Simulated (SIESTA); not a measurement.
## InAg under changes of volume

One of the cells (20.797 Å³/atom); the others are scaled copies at fixed shape and fractional positions:

```xyz
2
Lattice="3.4648 0.0000 0.0000 0.0000 3.4648 0.0000 0.0000 0.0000 3.4648" Properties=species:S:1:pos:R:3 pbc="T T T"
In    1.7324    1.7324    1.7324
Ag    0.0000    0.0000    0.0000
```

The cell comes from a database or a generator and needn't be the stable form of this composition.

```yaml
Program: SIESTA 5.4.2
Functional: PBEsol
Potentials_or_basis: PseudoDojo 0.4 standard (PBEsol files)
Basis: DZP (energy shift 0.003 Ry; two zetas on semicore shells)
Grid_cutoff: 800 Ry
Energy_shift: 0.003 Ry
k_mesh: 8 × 8 × 8
Occupations: fermi-dirac, width 0.05 eV
Spin: no spin polarisation
```

```tsv
volume (Å³/atom)	energy over the lowest point (meV/atom)	pressure (GPa)
19.549	?	?
19.965	0.00	0.5
20.381	0.63	-0.9
20.797	4.80	-2.1
21.213	11.92	-3.2
21.629	21.59	-4.2
22.045	33.60	-5.0
```

Q: What does the run at 19.549 Å³/atom give?

A: Energy over the lowest point 3.41 meV/atom; pressure 2.1 GPa.

Worked out: A Birch-Murnaghan fit of order 3 (a polynomial in V^(-2/3)) to the other rows has its minimum at 20.10 Å³/atom with B0 = V·E''(V) = 71 GPa and B' = 5.8. It gives 3.30 meV/atom at 19.549 Å³/atom, against the run's 3.41, and -dE/dV = 2.1 GPa, against 2.1.

Energies are extrapolated to zero smearing.

Caveats: short orbitals over semicore shells can move pressures by several GPa; the basis of atomic orbitals isn't converged, which shifts pressures, moduli and gaps.

Cost: 7 timed runs behind this (PBEsol single point; inputs of 2 atoms) took 97 s to 1.9 min of wall time each (median 1.7 min), on one thread of Arm Neoverse V1. Launch command of the longest: `siesta InAg.fdf > InAg.out 2>&1`. The hosts were shared with other jobs, which can slow a run.
